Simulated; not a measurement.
# Zr3N2: one candidate structure

Where does Zr3N2 go from the start given, structure listed in a database for this formula (R-3c, No. 167)?

Program: an electronic-structure code. Level of theory: DFT r2SCAN, scalar-relativistic, plane waves, PAW. These are calculated values, not measurements.

### Step 1. The starting structure

The structure is trigonal, space group R-3c (No. 167). Conventional cell: a = 5.650 Å, b = 5.650 Å, c = 15.708 Å, α = 90.00°, β = 90.00°, γ = 120.00°. Zr (site symmetry 2) has 4 N at 2.27 to 2.30 Å as nearest neighbours. N (site symmetry 3) is surrounded by 6 Zr at 2.27 to 2.30 Å.

As a file:

```xyz
10
Lattice="2.8251 1.6311 5.2360 -2.8251 1.6311 5.2360 0.0000 -3.2622 5.2360" Properties=species:S:1:pos:R:3 pbc="T T T"
Zr    0.9877   -1.6311    6.5450
Zr   -1.9064   -0.0398    6.5450
Zr    0.9187    1.6709    6.5450
Zr   -0.9187   -1.6709    9.1629
Zr    1.9064    0.0398    9.1629
Zr   -0.9877    1.6311    9.1629
N     0.0000    0.0000    5.3175
N     0.0000    0.0000    2.5365
N     0.0000    0.0000   13.1714
N     0.0000    0.0000   10.3904
```

### Step 2. A first look at the start

Contents of input.yaml:

```yaml
crystal:
  lattice:
    - [2.8251241387, 1.631086182, 5.2359669055]
    - [-2.8251241387, 1.631086182, 5.2359669055]
    - [0.0, -3.262172364, 5.2359669055]
  atoms:
    - { symbol: Zr, position: [0.42479813, 0.07520187, 0.75] }
    - { symbol: Zr, position: [0.07520187, 0.75, 0.42479813] }
    - { symbol: Zr, position: [0.75, 0.42479813, 0.07520187] }
    - { symbol: Zr, position: [0.25, 0.57520187, 0.92479813] }
    - { symbol: Zr, position: [0.92479812, 0.25, 0.57520187] }
    - { symbol: Zr, position: [0.57520187, 0.92479813, 0.25] }
    - { symbol: "N", position: [0.3385208, 0.3385208, 0.3385208] }
    - { symbol: "N", position: [0.1614792, 0.1614792, 0.1614792] }
    - { symbol: "N", position: [0.8385208, 0.8385208, 0.8385208] }
    - { symbol: "N", position: [0.6614792, 0.6614792, 0.6614792] }
basis:
  ecutwfc: 500
kpoints:
  mp_grid: { grid: [6, 6, 6] }
hamiltonian:
  xc: r2scan
scf:
  occupations: { method: gaussian, width: 0.1 }
  lower_state_search: "off"
output:
  forces: true
  stress: true
  eigenvalues: true
```

The run is started by

```bash
> dft run input.yaml --threads 1 --pin off --max-ram 3072MiB --backend cpu --events-out ev --progress --plain --runs-dir out
```

The log of the run, shortened:

```text
[...]
SCF converged after 8 iterations
Free energy (F): -26725.254580 eV
[...]
E sigma→0 (E₀):  -26725.245522 eV
Entropy (-TS):   -0.018116 eV (-1.812 meV/atom)
Fermi energy:    15.635078 eV
[...]
--- Forces (eV/Å), atoms counted from 1 ---
  atom   1  Zr     0.00867082     0.00000000     0.00000000
  atom   2  Zr    -0.00433541    -0.00750915    -0.00000000
  atom   3  Zr    -0.00433541     0.00750915     0.00000000
  atom   4  Zr     0.00433541    -0.00750915    -0.00000000
  atom   5  Zr     0.00433541     0.00750915     0.00000000
  atom   6  Zr    -0.00867082     0.00000000    -0.00000000
  atom   7  N      0.00000000     0.00000000    -0.00315592
  atom   8  N      0.00000000     0.00000000     0.00315592
[...]
--- Stress (GPa, compression-positive) ---
       -0.252310       0.000000      -0.000000
       -0.000000      -0.252310       0.000000
        0.000000       0.000000      -0.043944
  P = ⅓ Tr σ = -0.1829 GPa (-1.829 kbar)
--- Band table (eV; the first three rows and the last of 32) ---
[...]
```

It took 31 s on 1 thread of Arm Neoverse V2, shared host; peak memory 0.91 GiB.

From the probe: pressure -0.2 GPa, largest force 0.01 eV/Å, gap on this mesh none (metal). By this gap the next run takes a mesh of 12×12×12.

### Step 3. Full relaxation

input.yaml: that of step 2 with these lines changed.

```diff
@@ -19,3 +19,3 @@
 kpoints:
-  mp_grid: { grid: [6, 6, 6] }
+  mp_grid: { grid: [12, 12, 12] }
 hamiltonian:
@@ -24,3 +24,2 @@
   occupations: { method: gaussian, width: 0.1 }
-  lower_state_search: "off"
 output:
@@ -29 +28,6 @@
   eigenvalues: true
+relax:
+  adjacent_minimum: "off"
+  f_tol: 0.01
+  max_steps: 80
+  cell: { stress_tol: 0.05 }
```

The run is started by

```bash
> dft run input.yaml --threads 1 --pin off --max-ram 3072MiB --backend cpu --events-out ev --progress --plain --runs-dir out
```

The log of the run:

```text
Warning: RAYON_NUM_THREADS=1 ignored (pool sized by the plan → 1); use --threads N
Engine: dft, aarch64-unknown-linux-gnu
Pseudopotentials: kind: paw
Pseudopotential: Zr, paw, valence charge 12, recommended cutoff 500 eV (meta_gga), Zr.paw
Pseudopotential: N, paw, valence charge 5, recommended cutoff 500 eV (meta_gga), N.paw
Functional definition: r2SCAN
  parameter k0 = 0.174
  parameter k1 = 0.065
  parameter a1 = 4.9479
  exchange = r2scan_x(k0 = k0, k1 = k1, a1 = a1)
  correlation = r2scan_c
Crystal: 10 atoms, lattice volume = 144.765 Å³
Basis set: ecut = 500 eV, 3709 PW (Γ), exchange–correlation on 180×180×180 points (64 copies of the dense FFT grid, shifted against one another)
Bands: 56, of which v1, the nominal top of the filled ones, is band 46 counted from 1 (45 counted from 0)
Symmetry: 12 space group operations
Space group: R-3c (ITA 167), of the structure as read, at distance tolerance 5.3e-5 Å
k-points: 189 of 1728
Non-local potential: Zr, projectors of the file, l = 0: 3, l = 1: 2, l = 2: 2, l = 3: 2
Non-local potential: N, projectors of the file, l = 0: 2, l = 1: 2, l = 2: 1
PAW form: soft (Blöchl's): semilocal exchange-correlation on the pseudo side does not see the compensation charge
PAW frozen core: Zr, regenerated for the run's functional (the file was generated under x = pbe(κ = 0.804, μ = 0.2195149727645171), c = pbe(β = 0.06672455060314922))
PAW frozen core: N, regenerated for the run's functional (the file was generated under x = pbe(κ = 0.804, μ = 0.2195149727645171), c = pbe(β = 0.06672455060314922))
PAW one-centre angular grid: Zr, 590 points (default); XC on 160 Gauss nodes
PAW one-centre angular grid: N, 302 points (default); XC on 160 Gauss nodes
Initial density: superposition of atomic densities (neutral atoms: chi_scale 0, normalization atom), corrected by the library's trained network
Initial wavefunctions: pseudopotential atomic-orbital guess
Functional: x = r2scan, c = r2scan; τ floored in thin density (d = 2e-4 eV/Å³)
SCF iter   1: F=—  HF=-26724.954466 eV  |F-HF|=—  |Δ(HF+E_count)|=         —  Δρ=1.47e-2  dr2=4.01e-1  dr2_τ=4.98e-1  ethr=1.77e-3  ⟨swp⟩=5.7  Hψ=42346  notcnv=0  defer=4
preconditioner: auto → Kerker (q_TF=auto, 2.530 Å⁻¹)  [metal: Δε(μ)=0.007 eV  Ē_g=8.142 eV  σ=0.100 eV  W_gap=0.04  n_scr=46 (ndim 8)  ℏωp=20.5 eV  f_vac=0.000  D(μ)=3.82/eV (n_scr^D=20)]
SCF iter   2: F=—  HF=-26725.262044 eV  |F-HF|=—  |Δ(HF+E_count)|=   3.08e-1  Δρ=7.16e-3  dr2=6.96e-2  dr2_τ=6.80e-3  ethr=4.36e-4  ⟨swp⟩=2.0  Hψ=17632  notcnv=0  defer=701
SCF iter   3: F=—  HF=-26725.256859 eV  |F-HF|=—  |Δ(HF+E_count)|=   5.18e-3  Δρ=2.53e-3  dr2=5.32e-3  dr2_τ=5.74e-4  ethr=7.57e-5  ⟨swp⟩=2.8  Hψ=17847  notcnv=0  defer=701
SCF iter   4: F=—  HF=-26725.257963 eV  |F-HF|=—  |Δ(HF+E_count)|=   1.10e-3  Δρ=8.84e-4  dr2=1.47e-3  dr2_τ=7.41e-5  ethr=5.78e-6  ⟨swp⟩=2.0  Hψ=14110  notcnv=0  defer=701
SCF iter   5: F=—  HF=-26725.257951 eV  |F-HF|=—  |Δ(HF+E_count)|=   1.19e-5  Δρ=4.62e-4  dr2=4.52e-4  dr2_τ=3.23e-5  ethr=1.60e-6  ⟨swp⟩=2.0  Hψ=14060  notcnv=0  defer=701
SCF iter   6: F=—  HF=-26725.257879 eV  |F-HF|=—  |Δ(HF+E_count)|=   7.25e-5  Δρ=1.45e-4  dr2=5.08e-5  dr2_τ=3.00e-7  ethr=4.92e-7  ⟨swp⟩=2.0  Hψ=12247  notcnv=0  defer=701
SCF iter   7: F=—  HF=-26725.257911 eV  |F-HF|=—  |Δ(HF+E_count)|=   3.16e-5  Δρ=3.89e-5  dr2=3.42e-6  dr2_τ=5.35e-8  ethr=5.52e-8  ⟨swp⟩=2.0  Hψ=13338  notcnv=0  defer=701
SCF iter   8: F=-26725.257910 eV  HF=-26725.257910 eV  |F-HF|=9.81e-9  |Δ(HF+E_count)|=   5.18e-7  Δρ=3.54e-6  dr2=2.26e-8  dr2_τ=4.11e-10  ethr=1.09e-10  ⟨swp⟩=9.9  Hψ=50037  notcnv=0
SCF 1 converged in 8 iterations: F = -26725.257910 eV  dr2 = 2.26e-8
relax step   1: F+E_penalty+E_count = -26725.25791006 eV  Δ(F+E_penalty+E_count) = +0.000e0 eV  max|allowed force component| = 4.068e-3 eV/Å  Δτ_max = 0.0000 Å  P = -0.220 GPa  Ω = 144.765 Å³  (8 SCF iters, dr2 threshold 1.00e-7 eV, accepted)
Crystal: 10 atoms, lattice volume = 144.451 Å³
Basis set: ecut = 500 eV, 3697 PW (Γ), exchange–correlation on 180×180×180 points (64 copies of the dense FFT grid, shifted against one another)
Initial density: handed on by an earlier stage of this run
Initial wavefunctions: those handed on with the density
iter 1 solved again at ethr=1.27e-7 eV; its pass at ethr=3.10e-3 eV (dr2=1.17e-4 eV) is discarded
SCF iter   1: F=—  HF=-26725.257088 eV  |F-HF|=—  |Δ(HF+E_count)|=         —  Δρ=2.89e-4  dr2=1.10e-4  dr2_τ=7.31e-4  ethr=1.27e-7  ⟨swp⟩=2.8  Hψ=48791  notcnv=0
preconditioner: auto → Kerker (q_TF=auto, 2.531 Å⁻¹)  [metal: Δε(μ)=0.008 eV  Ē_g=7.984 eV  σ=0.100 eV  W_gap=0.05  n_scr=46 (ndim 8)  ℏωp=20.5 eV  f_vac=0.000  D(μ)=3.76/eV (n_scr^D=20)]
SCF iter   2: F=—  HF=-26725.257910 eV  |F-HF|=—  |Δ(HF+E_count)|=   8.22e-4  Δρ=1.48e-4  dr2=2.98e-5  dr2_τ=1.44e-6  ethr=1.20e-7  ⟨swp⟩=2.0  Hψ=19307  notcnv=0
SCF iter   3: F=—  HF=-26725.257912 eV  |F-HF|=—  |Δ(HF+E_count)|=   2.47e-6  Δρ=7.62e-5  dr2=8.06e-6  dr2_τ=9.68e-7  ethr=3.24e-8  ⟨swp⟩=2.0  Hψ=14715  notcnv=0
SCF iter   4: F=—  HF=-26725.257911 eV  |F-HF|=—  |Δ(HF+E_count)|=   8.19e-7  Δρ=2.97e-5  dr2=1.36e-6  dr2_τ=7.53e-8  ethr=8.76e-9  ⟨swp⟩=2.0  Hψ=13748  notcnv=0
SCF iter   5: F=—  HF=-26725.257912 eV  |F-HF|=—  |Δ(HF+E_count)|=   3.89e-7  Δρ=1.32e-5  dr2=2.77e-7  dr2_τ=1.53e-8  ethr=1.48e-9  ⟨swp⟩=2.0  Hψ=14074  notcnv=0
SCF iter   6: F=-26725.257912 eV  HF=-26725.257912 eV  |F-HF|=1.23e-8  |Δ(HF+E_count)|=   2.31e-8  Δρ=4.10e-6  dr2=3.10e-8  dr2_τ=1.65e-9  ethr=1.94e-10  ⟨swp⟩=4.7  Hψ=33504  notcnv=0
SCF 2 converged in 6 iterations: F = -26725.257912 eV  dr2 = 3.10e-8
relax step   2: F+E_penalty+E_count = -26725.25791177 eV  Δ(F+E_penalty+E_count) = -1.719e-6 eV  max|allowed force component| = 1.007e-2 eV/Å  Δτ_max = 0.0009 Å  P = +0.220 GPa  Ω = 144.451 Å³  energy of the carried Pulay correction = +2.033e-4 eV  (6 SCF iters, dr2 threshold 1.78e-7 eV, rejected (line search))
Crystal: 10 atoms, lattice volume = 144.612 Å³
iter 1 solved again at ethr=5.66e-8 eV; its pass at ethr=3.10e-3 eV (dr2=5.21e-5 eV) is discarded
SCF iter   1: F=—  HF=-26725.257791 eV  |F-HF|=—  |Δ(HF+E_count)|=         —  Δρ=1.98e-4  dr2=5.06e-5  dr2_τ=3.36e-4  ethr=5.66e-8  ⟨swp⟩=3.0  Hψ=49428  notcnv=0
preconditioner: auto → Kerker (q_TF=auto, 2.530 Å⁻¹)  [metal: Δε(μ)=0.006 eV  Ē_g=7.977 eV  σ=0.100 eV  W_gap=0.03  n_scr=46 (ndim 8)  ℏωp=20.5 eV  f_vac=0.000  D(μ)=3.76/eV (n_scr^D=20)]
SCF iter   2: F=—  HF=-26725.258093 eV  |F-HF|=—  |Δ(HF+E_count)|=   3.02e-4  Δρ=9.80e-5  dr2=1.16e-5  dr2_τ=7.24e-7  ethr=5.49e-8  ⟨swp⟩=2.0  Hψ=19306  notcnv=0
SCF iter   3: F=—  HF=-26725.258097 eV  |F-HF|=—  |Δ(HF+E_count)|=   3.77e-6  Δρ=4.10e-5  dr2=2.36e-6  dr2_τ=2.10e-7  ethr=1.26e-8  ⟨swp⟩=2.0  Hψ=14579  notcnv=0
SCF iter   4: F=—  HF=-26725.258139 eV  |F-HF|=—  |Δ(HF+E_count)|=   4.19e-5  Δρ=1.89e-5  dr2=5.93e-7  dr2_τ=4.51e-8  ethr=2.56e-9  ⟨swp⟩=2.0  Hψ=13721  notcnv=0
SCF iter   5: F=—  HF=-26725.258139 eV  |F-HF|=—  |Δ(HF+E_count)|=   1.42e-7  Δρ=8.70e-6  dr2=1.23e-7  dr2_τ=6.90e-9  ethr=6.45e-10  ⟨swp⟩=2.0  Hψ=14437  notcnv=0
SCF iter   6: F=—  HF=-26725.258139 eV  |F-HF|=—  |Δ(HF+E_count)|=   1.36e-8  Δρ=2.53e-6  dr2=1.22e-8  dr2_τ=5.55e-10  ethr=1.34e-10  ⟨swp⟩=2.2  Hψ=14227  notcnv=0
SCF iter   7: F=—  HF=-26725.258139 eV  |F-HF|=—  |Δ(HF+E_count)|=  7.75e-10  Δρ=8.04e-7  dr2=1.17e-9  dr2_τ=5.13e-11  ethr=1.32e-11  ⟨swp⟩=2.1  Hψ=13614  notcnv=0
SCF iter   8: F=—  HF=-26725.258139 eV  |F-HF|=—  |Δ(HF+E_count)|=  1.46e-11  Δρ=3.07e-7  dr2=1.61e-10  dr2_τ=8.93e-12  ethr=1.27e-12  ⟨swp⟩=2.9  Hψ=15343  notcnv=0
SCF iter   9: F=-26725.258139 eV  HF=-26725.258139 eV  |F-HF|=0.00e0  |Δ(HF+E_count)|=  7.28e-12  Δρ=9.54e-8  dr2=1.42e-11  dr2_τ=7.34e-13  ethr=1.00e-12  ⟨swp⟩=4.0  Hψ=31658  notcnv=0
SCF 3 converged in 9 iterations: F = -26725.258139 eV  dr2 = 1.42e-11
relax step   3: F+E_penalty+E_count = -26725.25813884 eV  Δ(F+E_penalty+E_count) = -2.288e-4 eV  max|allowed force component| = 1.907e-3 eV/Å  Δτ_max = 0.0003 Å  P = -0.001 GPa  Ω = 144.612 Å³  energy of the carried Pulay correction = +9.903e-5 eV  (9 SCF iters, accepted)
Initial wavefunctions: pseudopotential atomic-orbital guess (no wavefunctions were taken with the density)
iter 1 solved again at ethr=9.19e-8 eV; its pass at ethr=3.10e-3 eV (dr2=8.46e-5 eV) is discarded
SCF iter   1: F=—  HF=-26725.258005 eV  |F-HF|=—  |Δ(HF+E_count)|=         —  Δρ=3.82e-6  dr2=2.33e-9  dr2_τ=1.81e-8  ethr=9.19e-8  ⟨swp⟩=3.2  Hψ=71945  notcnv=0
eigensolver tolerance schedule: the retry pair's looser diagonalisation over-reported the residual by 36280.19 of it (diagonalisation noise at an unbounded share of the residual, at the tolerance the schedule requests for it); recorded, not acted on — ethr = c·dr2/N_el stays at c = 1.0e-1
preconditioner: auto → Kerker (q_TF=auto, 2.530 Å⁻¹)  [metal: Δε(μ)=0.006 eV  Ē_g=7.978 eV  σ=0.100 eV  W_gap=0.04  n_scr=46 (ndim 8)  ℏωp=20.5 eV  f_vac=0.000  D(μ)=3.76/eV (n_scr^D=20)]
SCF iter   2: F=—  HF=-26725.258045 eV  |F-HF|=—  |Δ(HF+E_count)|=   4.00e-5  Δρ=1.74e-6  dr2=4.59e-10  dr2_τ=8.48e-10  ethr=2.53e-12  ⟨swp⟩=3.6  Hψ=28139  notcnv=0
SCF iter   3: F=-26725.258045 eV  HF=-26725.258045 eV  |F-HF|=1.46e-11  |Δ(HF+E_count)|=   1.00e-9  Δρ=4.27e-7  dr2=5.20e-11  dr2_τ=4.36e-11  ethr=1.00e-12  ⟨swp⟩=7.5  Hψ=43477  notcnv=0
SCF 4 converged in 3 iterations: F = -26725.258045 eV  dr2 = 5.20e-11
relax step   4: F+E_penalty+E_count = -26725.25804515 eV  Δ(F+E_penalty+E_count) = +9.369e-5 eV  max|allowed force component| = 1.906e-3 eV/Å  Δτ_max = 0.0000 Å  P = -0.001 GPa  Ω = 144.612 Å³  stress off target by 2.03e-3 GPa  SCF on the basis re-selected at this cell (its energy is not comparable with the rows above)  (3 SCF iters)
basis re-selected at this cell: Δ(F+E_penalty+E_count) = +9.369e-5 eV, ΔP = -0.000 GPa vs the last step (what re-selecting the basis moved, of the pressure what is left beyond the Pulay correction that the steps carried, after the strain that the cell walked since its last selection, with what the two solves' SCF thresholds leave and, on support functions, any second-order correction that the steps lacked; it is no measure of the basis error at this ecutwfc). This SCF's stress stands 2.03e-3 GPa from its target on what of the cell is left free (relax.cell.stress_tol is 5.00e-2 GPa) and its largest allowed force component is 1.91e-3 eV/Å (relax.f_tol is 1.00e-2 eV/Å): within both
SCF converged after 3 iterations
Free energy (F): -26725.258045 eV
Harris-Foulkes:  -26725.258045 eV  (|F-HF|=1.46e-11)
Internal energy: -26725.239229 eV  (E = F + TS)
E sigma→0 (E₀):  -26725.248637 eV
Entropy (-TS):   -0.018817 eV (-1.882 meV/atom)
Fermi energy:    15.655443 eV
--- Per-component energies (eV) ---
  E_band       = -408.710939
  E_kinetic    = 2531.786934
  E_local      = -4002.856381  (includes V_loc(G=0)·N_el)
  E_nonlocal   = 647.880186
  E_hartree    = 1247.501195
  E_xc         = -1181.304916
  E_vxc        = -1615.903737  (∫ρ·V_xc dr)
  E_paw        = -18337.486519  (= ΣΔE_a)
  E_vpaw       = -558.576780  (= ΣTr[D̂ρ^β])
  E_aug_tail   = 0.000116  (compensation charges beyond the density's cutoff)
  E_vtau       = 93.956458  (kinetic-family band-sum trace: ∫τ·v_τ [+ j·A + Jᵃ·Aᵃ] dr)
  E_ewald      = -7629.653136
  E_core_change = -1.106708  (= ΣΔE_core)
  E_smearing   = -0.018817  (= −TS)
  E_closure    = 0.000000  (closes the sum)
  Σ components = -26725.258045   (vs F -26725.258045, Δ=0.00e0)
--- Forces (eV/Å), atoms counted from 1 ---
  atom   1  Zr     0.00190566    -0.00000000    -0.00000000
  atom   2  Zr    -0.00095283    -0.00165035     0.00000000
  atom   3  Zr    -0.00095283     0.00165035     0.00000000
  atom   4  Zr     0.00095283    -0.00165035    -0.00000000
  atom   5  Zr     0.00095283     0.00165035    -0.00000000
  atom   6  Zr    -0.00190566     0.00000000     0.00000000
  atom   7  N     -0.00000000    -0.00000000    -0.00088346
  atom   8  N     -0.00000000     0.00000000     0.00088346
  atom   9  N      0.00000000    -0.00000000    -0.00088346
  atom  10  N      0.00000000     0.00000000     0.00088346
  max |Σ_I F_I| component: 7.81e-18 eV/Å
--- Stress (GPa, compression-positive) ---
       -0.002027      -0.000000      -0.000000
       -0.000000      -0.002027       0.000000
       -0.000000       0.000000       0.000462
  P = ⅓ Tr σ = -0.0012 GPa (-0.012 kbar)
--- Band table (eV; the first three rows and the last of 189) ---
  k-point 0: bands = ["-34.7544", "-34.6018", "-34.5803", "-34.5803", "-34.5717", "-34.5717", "-12.8522", "-12.5923", "-12.4414", "-12.4414", "-12.3368", "-12.3368", "-12.2563", "-12.2043", "-12.1320", "-11.8260", "-11.8260", "-11.8249", "-11.8249", "-11.7464", "-11.7464", "-11.6450", "-11.6450", "-11.6396", "-0.6459", "0.2550", "0.6055", "1.1464", "9.1059", "9.5982", "9.5982", "10.5006", "10.5006", "10.8337", "11.8437", "11.8437", "11.8901", "12.0114", "12.0114", "12.3874", "12.6952", "15.3472", "15.3472", "15.5506", "15.7787", "15.7787", "16.5048", "16.5466", "16.5466", "16.5640", "17.1348", "17.1348", "17.7297", "17.7297", "18.9920", "18.9920"]
  k-point 1: bands = ["-34.7514", "-34.6010", "-34.5835", "-34.5817", "-34.5719", "-34.5707", "-12.8420", "-12.6168", "-12.4588", "-12.4093", "-12.3748", "-12.3415", "-12.2114", "-12.1746", "-12.1072", "-11.8645", "-11.8318", "-11.8185", "-11.8012", "-11.7621", "-11.7521", "-11.6647", "-11.6461", "-11.6429", "-0.6132", "0.2590", "0.5915", "1.1207", "9.1566", "9.6227", "9.6361", "10.4513", "10.5219", "10.8314", "11.7235", "11.7763", "11.8750", "12.0245", "12.0566", "12.3271", "12.8242", "15.2261", "15.2648", "15.3903", "15.6812", "15.9703", "16.2306", "16.5602", "16.5785", "16.6075", "17.2173", "17.4670", "17.7563", "17.7977", "18.9028", "18.9166"]
  k-point 2: bands = ["-34.7424", "-34.5999", "-34.5909", "-34.5845", "-34.5734", "-34.5694", "-12.8120", "-12.6536", "-12.5024", "-12.4205", "-12.3903", "-12.2921", "-12.1381", "-12.1112", "-12.0554", "-11.9101", "-11.8428", "-11.8216", "-11.7995", "-11.7886", "-11.7739", "-11.7117", "-11.6524", "-11.6516", "-0.5192", "0.2717", "0.5510", "1.0464", "9.3013", "9.6931", "9.7392", "10.3593", "10.5838", "10.7962", "11.5089", "11.6350", "11.8136", "12.0244", "12.0745", "12.2199", "13.0853", "14.9768", "15.0257", "15.2585", "15.5232", "15.7175", "16.2889", "16.5433", "16.5813", "16.8097", "17.4152", "17.8646", "17.9434", "18.0170", "18.7910", "18.8471"]
  k-point 188: bands = ["-34.6787", "-34.6787", "-34.5760", "-34.5760", "-34.5760", "-34.5760", "-12.5640", "-12.5640", "-12.2899", "-12.2899", "-12.2899", "-12.2899", "-12.2629", "-12.2629", "-12.0358", "-12.0358", "-11.9308", "-11.9308", "-11.9308", "-11.9308", "-11.6972", "-11.6972", "-11.6972", "-11.6972", "0.1490", "0.1490", "0.5047", "0.5047", "10.2440", "10.2440", "10.4130", "10.4130", "10.4130", "10.4130", "11.3865", "11.3865", "11.3865", "11.3865", "11.4664", "11.4664", "14.4479", "14.4479", "15.0840", "15.0840", "15.0840", "15.0840", "16.7394", "16.7394", "17.7954", "17.7954", "17.7954", "17.7954", "19.4131", "19.4131", "19.4131", "19.4131"]
--- Relaxed structure (3 steps of the walk, 2 accepted, 1 SCFs on fresh bases) ---
  F+E_penalty+E_count = -26725.25804515 eV   max|allowed force component| = 1.906e-3 eV/Å   (the final SCF, on the basis selected at the relaxed cell)
  cell:  # Å, volume = 144.6118 Å³
    - [2.8236184304637746, 1.6302168609170486, 5.236016167825632]
    - [-2.8236184304637746, 1.6302168609170486, 5.236016167825632]
    - [-1.2066194352243602e-35, -3.2604337218340977, 5.236016167825632]
  atoms:
    - { symbol: Zr, position: [0.424787452714693, 0.07521254728530713, 0.75] }
    - { symbol: Zr, position: [0.07521254728530719, 0.75, 0.42478745271469287] }
    - { symbol: Zr, position: [0.75, 0.42478745271469287, 0.07521254728530702] }
    - { symbol: Zr, position: [0.2500000000000001, 0.5752125472853071, 0.924787452714693] }
    - { symbol: Zr, position: [0.9247874527146931, 0.25000000000000017, 0.575212547285307] }
    - { symbol: Zr, position: [0.5752125472853071, 0.9247874527146931, 0.24999999999999994] }
    - { symbol: N, position: [0.33850328344078656, 0.33850328344078656, 0.3385032834407865] }
    - { symbol: N, position: [0.1614967165592135, 0.16149671655921347, 0.1614967165592134] }
    - { symbol: N, position: [0.8385032834407867, 0.8385032834407867, 0.8385032834407866] }
    - { symbol: N, position: [0.6614967165592136, 0.6614967165592136, 0.6614967165592134] }
```

Run time: 11 min. Hardware: 1 thread of Arm Neoverse V2, shared host; peak memory 1.7 GiB.

The steps of the relaxation:

```csv
step,energy from step 1 (eV/cell),largest force component (eV/Å),pressure (GPa),volume (Å³)
1,0.0000,0.0041,-0.22,144.76
2,0.0000,0.0101,0.22,144.45
3,-0.0002,0.0019,0.00,144.61
4,-0.0001,0.0019,0.00,144.61
```

Step 1 is the start. Step 4 repeats the geometry before it on a plane-wave basis chosen anew for that cell, so its energy need not be comparable with the rows above. Step 2 was tried and not accepted.

Lengths and angles in the start's conventional setting:

|  | before | after | change |
| --- | --- | --- | --- |
| a (Å) | 5.650 | 5.647 | -0.1 % |
| b (Å) | 5.650 | 5.647 | -0.1 % |
| c (Å) | 15.708 | 15.708 | 0.0 % |
| volume (Å³/atom) | 14.48 | 14.46 | -0.1 % |
| shortest distance (Å) | 2.268 | 2.267 | 0.0 % |
| space group (0.01 Å) | R-3c | R-3c | same |

Forces and stress were held to the start's 12 operations: a distortion of lower symmetry was not tested.

(Continued in part 2 of 2.)
